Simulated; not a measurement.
# C₂H₈BFSe: trial inputs and their diagnosis

Aim: try 3 inputs for C₂H₈BFSe as typed, read how each ends, and find what has to change.

Program: an electronic-structure code, Gaussian basis. Level of theory: the settings change from run to run. These are calculated values, not measurements.

**1. The molecule**

An earlier PBE0-D4 in a triple-zeta def2 set relaxation fixed the geometry.

13 atoms, charge 0, spin multiplicity 1.

Atoms are counted from 1 here; the program's logs count them from 0.

Bond lengths: C1–B2 1.565 Å, C1–H6 1.092 Å, C1–H7 1.098 Å, C1–H8 1.092 Å, B2–C3 1.565 Å, B2–F4 1.342 Å, C3–H9 1.092 Å, C3–H10 1.092 Å, C3–H11 1.098 Å, Se5–H12 1.467 Å, Se5–H13 1.466 Å. Angles: B2–C1–H6 112.7°, B2–C1–H7 108.2°, B2–C1–H8 112.9°, H6–C1–H7 106.5°, H6–C1–H8 109.4°, H7–C1–H8 106.9°, C1–B2–C3 124.9°, C1–B2–F4 117.4°, C3–B2–F4 117.4°, B2–C3–H9 112.5°, B2–C3–H10 112.9°, B2–C3–H11 108.2°, H9–C3–H10 109.4°, H9–C3–H11 106.4°, H10–C3–H11 107.0°, H12–Se5–H13 91.0°.

Coordinates:

```xyz
13

C    -1.5779   -0.3500   -0.4759
B    -0.0191   -0.3469   -0.6109
C     0.9508   -1.2701    0.1990
F     0.5134    0.3970   -1.5930
Se    0.3797    2.3233    1.4062
H    -1.9106   -0.4997    0.5528
H    -1.9700   -1.1956   -1.0569
H    -2.0403    0.5534   -0.8783
H     0.6393   -1.3949    1.2378
H     1.9871   -0.9280    0.1693
H     0.9298   -2.2709   -0.2531
H     1.8183    2.0728    1.2692
H     0.3197    2.8748    0.0487
```

**2. Input 1**

in.yaml

```yaml
crystal:
  periodic: [false, false, false]
  atoms:
    - {symbol: C, position_ang: [-1.577853, -0.349975, -0.475894]}
    - {symbol: B, position_ang: [-0.019081, -0.346933, -0.610901]}
    - {symbol: C, position_ang: [0.950838, -1.270100, 0.199002]}
    - {symbol: F, position_ang: [0.513375, 0.397004, -1.593015]}
    - {symbol: Se, position_ang: [0.379719, 2.323330, 1.406214]}
    - {symbol: H, position_ang: [-1.910558, -0.499722, 0.552824]}
    - {symbol: H, position_ang: [-1.969994, -1.195626, -1.056883]}
    - {symbol: H, position_ang: [-2.040319, 0.553430, -0.878296]}
    - {symbol: H, position_ang: [0.639252, -1.394922, 1.237825]}
    - {symbol: H, position_ang: [1.987137, -0.927970, 0.169320]}
    - {symbol: H, position_ang: [0.929758, -2.270858, -0.253058]}
    - {symbol: H, position_ang: [1.818329, 2.072761, 1.269185]}
    - {symbol: H, position_ang: [0.319699, 2.874781, 0.048677]}
basis:
  gaussian: {orbitals: cc-pVDZ, fitting: {mean_field: cc-pVTZ-jkfit}}
magnetization: {spin_polarized: true, initial_magnetization: 1}
hamiltonian: {xc: {name: revPBE0}, dispersion: d3bjatm}
output: {forces: true}
```

On the command line:

```console
$ dft run in.yaml --threads 4 --pin off --events-out ev --progress --plain --max-ram 11315MiB
```

Output:

```text
Error: a molecule whose nuclei and cores have a total charge of 68 cannot have a net charge of 0 together with 1 unpaired electrons
```

Run time: 0.05 s. Hardware: 4 threads of Arm Neoverse V2, shared host.

**Diagnosis.** The program refused the input. The number of unpaired electrons doesn't fit the electron count. To mend it, make charge and initial_magnetization agree: an even electron count takes an even number of unpaired electrons.

**3. Input 2**

in.yaml

```yaml
crystal:
  periodic: [false, false, false]
  atoms:
    - {symbol: C, position_ang: [-1.577853, -0.349975, -0.475894]}
    - {symbol: B, position_ang: [-0.019081, -0.346933, -0.610901]}
    - {symbol: C, position_ang: [0.950838, -1.270100, 0.199002]}
    - {symbol: F, position_ang: [0.513375, 0.397004, -1.593015]}
    - {symbol: Se, position_ang: [0.379719, 2.323330, 1.406214]}
    - {symbol: H, position_ang: [-1.910558, -0.499722, 0.552824]}
    - {symbol: H, position_ang: [-1.969994, -1.195626, -1.056883]}
    - {symbol: H, position_ang: [-2.040319, 0.553430, -0.878296]}
    - {symbol: H, position_ang: [0.639252, -1.394922, 1.237825]}
    - {symbol: H, position_ang: [1.987137, -0.927970, 0.169320]}
    - {symbol: H, position_ang: [0.929758, -2.270858, -0.253058]}
    - {symbol: H, position_ang: [1.818329, 2.072761, 1.269185]}
    - {symbol: H, position_ang: [0.319699, 2.874781, 0.048677]}
basis:
  gaussian: {orbitals: cc-pVTZ-DK, fitting: {mean_field: cc-pVTZ-jkfit}, nuclear_model: gaussian}
magnetization: {spin_polarized: true, initial_magnetization: 0}
hamiltonian: {xc: {name: PBE0}, dispersion: d2}
```

Same command.

Output:

```text
Error: YAML parse error: error: line 20 column 45: hamiltonian.dispersion: `d2` is not `none`, `rvv10`, `d3bj`, `d3bjatm`, `d4` or a map `{method: …, s8: …, a1: …, a2_bohr: …}` (numbers without units, a2 in bohr) or `{method: …, functional: …}`
  --> <input>:20:45
   |
18 |   gaussian: {orbitals: cc-pVTZ-DK, fitting: {mean_field: cc-pVTZ-jkfit}, nuclear_model: gaussian}
19 | magnetization: {spin_polarized: true, initial_magnetization: 0}
20 | hamiltonian: {xc: {name: PBE0}, dispersion: d2}
   |                                             ^ hamiltonian.dispersion: `d2` is not `none`, `rvv10`, `d3bj`, `d3bjatm`, `d4` or a map `{method: …, s8: …, a1: …, a2_bohr: …}` (numbers without units, a2 in bohr) or `{method: …, functional: …}`
```

Run time: 0.05 s. Hardware: 4 threads of Arm Neoverse V2, shared host.

Diagnosis: Refused before any calculation. d2 isn't among the dispersion terms that the program offers. To mend it, name d3bj, d3bjatm, d4 or rvv10, or leave the key out.

**4. Input 3**

in.yaml

```yaml
crystal:
  periodic: [false, false, false]
  atoms:
    - {symbol: C, position_ang: [-1.468209, -0.338026, -0.469222]}
    - {symbol: B, position_ang: [-0.063019, -0.401727, -0.537764]}
    - {symbol: C, position_ang: [0.867857, -1.277652, 0.166421]}
    - {symbol: F, position_ang: [0.413152, 0.438020, -1.522369]}
    - {symbol: Se, position_ang: [0.247560, 2.243580, 1.513091]}
    - {symbol: H, position_ang: [-2.058951, -0.522767, 0.539191]}
    - {symbol: H, position_ang: [-2.000305, -1.228204, -1.138872]}
    - {symbol: H, position_ang: [-2.025866, 0.474135, -0.866429]}
    - {symbol: H, position_ang: [0.756585, -1.311297, 1.263312]}
    - {symbol: H, position_ang: [1.876397, -1.007980, 0.317960]}
    - {symbol: H, position_ang: [0.918432, -2.402909, -0.179052]}
    - {symbol: H, position_ang: [1.796314, 2.123508, 1.121897]}
    - {symbol: H, position_ang: [0.390685, 2.898083, 0.026363]}
basis:
  gaussian: {orbitals: def2-TZVPD}
hamiltonian: {xc: {name: HF}}
correlation: {method: mp2, frozen_orbitals: {C: 0}}
```

Same command.

Output:

```text
Functional definition: HF
  name "HF"
  cite "Fock, Z. Phys. 61, 126 (1930) doi:10.1007/BF01340294"
  parent pbe
  exchange = exact_x
  correlation = 0
Error: "frozen_orbitals" has no count for B
```

Run time: 0.05 s. Hardware: 4 threads of Arm Neoverse V2, shared host.

What is wrong: The program refused the input. Frozen orbitals are typed for one element alone, and the program wants a count for each. Its coordinates are also moved off the relaxed structure (shortest distance 1.05 Å, against 1.09 Å), and have to be restored too. Fix: leave frozen_orbitals out, or give every element a count that its core really has.

**5. Summary**

```tsv
input	level	ended	cause	time
1	revPBE0/cc-pVDZ	refused	the number of unpaired electrons doesn't fit the electron count	0.05 s
2	PBE0/cc-pVTZ-DK	refused	d2 isn't among the dispersion terms that the program offers	0.05 s
3	MP2/def2-TZVPD	refused	frozen orbitals are typed for one element alone, and the program wants a count for each	0.05 s
```

3 refused. A refusal costs next to no computing time.
